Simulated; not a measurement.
# TlI under changes of volume

One of the cells (36.991 Å³/atom); the others are scaled copies at fixed shape and fractional positions:

```
Tl I
1.0
     4.19800    0.00000    0.00000
     0.00000    4.19800    0.00000
     0.00000    0.00000    4.19800
Tl I
1 1
Cartesian
  0.0000 0.0000 0.0000
  2.0990 2.0990 2.0990
```

```yaml
Program: an electronic-structure code
Functional: BLYP
Potentials_or_basis: built-in PAW large core
Cutoff: "420 eV (not typed: the program's choice for these potentials)"
k_mesh: 6 × 6 × 6
Occupations: fixed
Spin: non-collinear spin, ferromagnetic start
Starting_moments: "[[0.289, 0.289, 0.289], [0.0, 0.0, 0.0]] μB"
```

```csv
volume (Å³/atom),energy over the lowest point (meV/atom),pressure (GPa),gap on the mesh (eV)
34.772,99.26,5.5,1.49
35.511,75.56,4.8,1.57
36.251,?,?,?
36.991,37.64,3.5,1.70
37.731,22.80,2.9,1.76
38.471,10.33,2.5,1.82
39.211,0.00,2.0,1.87
```

Task: What does the run at 36.251 Å³/atom give?

Result: Energy over the lowest point 55.13 meV/atom; pressure 4.1 GPa; gap on the mesh 1.64 eV.

Worked out: A Birch-Murnaghan fit of order 3 (a polynomial in V^(-2/3)) to the other rows has no minimum within the range. It gives 55.12 meV/atom at 36.251 Å³/atom, against the run's 55.13, and -dE/dV = 4.1 GPa, against 4.1. A straight line through the other rows of the gap, of slope 3.16 eV per unit of ln V, gives 1.63 eV, against the run's 1.64.


Caveats: spin-orbit coupling is left out, which as a rule narrows the gap of such compounds by several tenths of an eV; this set keeps more shells in the core, which shifts pressures and gaps; the PAW data sets come from PBE, with cores solved anew for the run's functional, which leaves a small shift of forces and pressure; the starting moments weren't kept.

A mesh can miss the band edges.

Run times: 7 timed runs behind this (BLYP single point; inputs of 2 atoms) took 11 to 20 s of wall time each (median 15 s), on one thread of Arm Neoverse V1. Launch command: `dft run input.yaml --threads 1 --pin off --max-ram 2560MiB --backend cpu --events-out ev --progress --plain --runs-dir out`. The hosts were shared with other jobs. The program was a development build.
